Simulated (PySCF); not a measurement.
# Pb³⁺: changing the method, part 3 of 3


### Step 6. Tpssh (ROKS)

Run 4 changes functional: none (Hartree–Fock) → tpssh; SCF type: ROHF → ROKS; step after the SCF: none → analyze.

input.py reads:

```python
from pyscf import gto, dft

mol = gto.M(
    atom='Pb 0 0 0',
    basis='def2-tzvpp',
    ecp={'Pb': 'def2-tzvpp'},
    charge=3,
    spin=1,
    verbose=4,
)
mf = dft.ROKS(mol, xc='tpssh')
mf.kernel()
mf.mulliken_pop()
mf.dip_moment()
print('orbital energies (hartree):', mf.mo_energy[..., max(0, mol.nelec[1]-3):mol.nelec[0]+3].round(4))
```

On the command line:

```sh
python input.py
```

Log:

```text
[... 19 set-up lines left out, the same as in an earlier log ...]
******** <class 'pyscf.dft.roks.ROKS'> ********
method = ROKS
[... 13 set-up lines left out, the same as in an earlier log ...]
XC library pyscf.dft.libxc version 7.0.0
    S. Lehtola, C. Steigemann, M. J.T. Oliveira, and M. A.L. Marques.,  SoftwareX 7, 1–5 (2018)
XC functionals = tpssh
    V. N. Staroverov, G. E. Scuseria, J. Tao, and J. P. Perdew.,  J. Chem. Phys. 119, 12129 (2003)
radial grids:
    Treutler-Ahlrichs [JCP 102, 346 (1995); DOI:10.1063/1.469408] (M4) radial grids
[... 1 set-up line left out, the same as in an earlier log ...]
becke partition: Becke, JCP 88, 2547 (1988); DOI:10.1063/1.454033
pruning grids: <function nwchem_prune>
grids dens level: 3
symmetrized grids: False
atomic radii adjust function: <function treutler_atomic_radii_adjust>
small_rho_cutoff = 0
[... 1 set-up line left out, the same as in an earlier log ...]
tot grids = 23232
init E= -160.87425043285
  HOMO = -1.08627583407433  LUMO = -0.61878262257384  gap/eV = 12.72114
cycle= 1 E= -190.640384881649  delta_E= -29.8  |g|= 1.16  |ddm|= 7.64
  HOMO = -1.2750187614076  LUMO = -0.875606918843266  gap/eV = 10.86855
cycle= 2 E= -190.780174981767  delta_E= -0.14  |g|= 0.714  |ddm|= 1.67
  HOMO = -1.36208484833925  LUMO = -0.931515716001504  gap/eV = 11.71638
cycle= 3 E= -190.852136205725  delta_E= -0.072  |g|= 0.00648  |ddm|= 0.599
  HOMO = -1.35867645538193  LUMO = -0.928949715731832  gap/eV = 11.69346
cycle= 4 E= -190.852143227654  delta_E= -7.02e-06  |g|= 0.000844  |ddm|= 0.00599
  HOMO = -1.35889685164458  LUMO = -0.929106745955108  gap/eV = 11.69518
cycle= 5 E= -190.85214334399  delta_E= -1.16e-07  |g|= 4.21e-06  |ddm|= 0.000843
  HOMO = -1.35889507175379  LUMO = -0.929105402464956  gap/eV = 11.69517
cycle= 6 E= -190.852143343993  delta_E= -2.81e-12  |g|= 3.02e-08  |ddm|= 2.44e-06
  HOMO = -1.35889506540988  LUMO = -0.929105396118916  gap/eV = 11.69517
Extra cycle  E= -190.852143343993  delta_E= 1.99e-13  |g|= 3.93e-09  |ddm|= 4.18e-08
converged SCF energy = -190.852143343993
 ** Mulliken pop  **
pop of  0 Pb 5s           0.06451
pop of  0 Pb 6s          -0.58441
pop of  0 Pb 7s           1.81607
pop of  0 Pb 8s           0.71995
pop of  0 Pb 9s           0.88817
pop of  0 Pb 10s          0.09571
pop of  0 Pb 5px         -0.20488
pop of  0 Pb 5py         -0.20488
pop of  0 Pb 5pz         -0.20488
pop of  0 Pb 6px          2.19571
pop of  0 Pb 6py          2.19571
pop of  0 Pb 6pz          2.19571
pop of  0 Pb 7px          0.00810
pop of  0 Pb 7py          0.00810
pop of  0 Pb 7pz          0.00810
pop of  0 Pb 8px          0.00124
pop of  0 Pb 8py          0.00124
pop of  0 Pb 8pz          0.00124
pop of  0 Pb 9px         -0.00017
pop of  0 Pb 9py         -0.00017
pop of  0 Pb 9pz         -0.00017
pop of  0 Pb 5dxy         1.84329
pop of  0 Pb 5dyz         1.84329
pop of  0 Pb 5dz^2        1.84329
pop of  0 Pb 5dxz         1.84329
pop of  0 Pb 5dx2-y2      1.84329
pop of  0 Pb 6dxy         0.15757
pop of  0 Pb 6dyz         0.15757
pop of  0 Pb 6dz^2        0.15757
pop of  0 Pb 6dxz         0.15757
pop of  0 Pb 6dx2-y2      0.15757
pop of  0 Pb 7dxy        -0.00086
pop of  0 Pb 7dyz        -0.00086
pop of  0 Pb 7dz^2       -0.00086
pop of  0 Pb 7dxz        -0.00086
pop of  0 Pb 7dx2-y2     -0.00086
pop of  0 Pb 5f-3         0.00000
pop of  0 Pb 5f-2         0.00000
pop of  0 Pb 5f-1         0.00000
pop of  0 Pb 5f+0         0.00000
pop of  0 Pb 5f+1         0.00000
pop of  0 Pb 5f+2         0.00000
pop of  0 Pb 5f+3         0.00000
pop of  0 Pb 6f-3         0.00000
pop of  0 Pb 6f-2         0.00000
pop of  0 Pb 6f-1         0.00000
pop of  0 Pb 6f+0         0.00000
pop of  0 Pb 6f+1         0.00000
pop of  0 Pb 6f+2         0.00000
pop of  0 Pb 6f+3         0.00000
 ** Mulliken atomic charges  **
charge of    0Pb =      3.00000

WARN: System has nonzero charge 3; the dipole moment is origin-dependent.
Location of origin: [0. 0. 0.]

Dipole moment(X, Y, Z, Debye):  0.00000, -0.00000, -0.00000
orbital energies (hartree): [-1.8471 -1.8471 -1.8471 -1.3589 -0.9291 -0.9291 -0.9291]
```

It took 2.7 s on 1 thread, shared host.

Outcome: E(SCF) = -190.852143 Eh, 6 cycles.

### Step 7. All runs together

This closing draws on all 3 parts.

```
                run  E(SCF) (hartree)  from base (eV)  cycles  gap, α spin (eV)                           after the SCF
               base       -190.014454               0       6               n/a                                     n/a
population analysis       -190.014454          0.0000       6               n/a                                     n/a
          MP2 (UHF)       -190.015236         -0.0213       7             18.82  MP2 correlation -6.942 eV, core frozen
              CASCI       -190.014454          0.0000       6               n/a             CASCI correlation -0.092 eV
       tpssh (ROKS)       -190.852143  not comparable       6               n/a                                     n/a
```

Wall time on 1 thread, shared host, start-up included: base 0.84 s; population analysis 0.89 s; MP2 (UHF) 1.1 s; CASCI 1.2 s; tpssh (ROKS) 2.7 s.

In words: A lower total energy from another functional means nothing by itself.
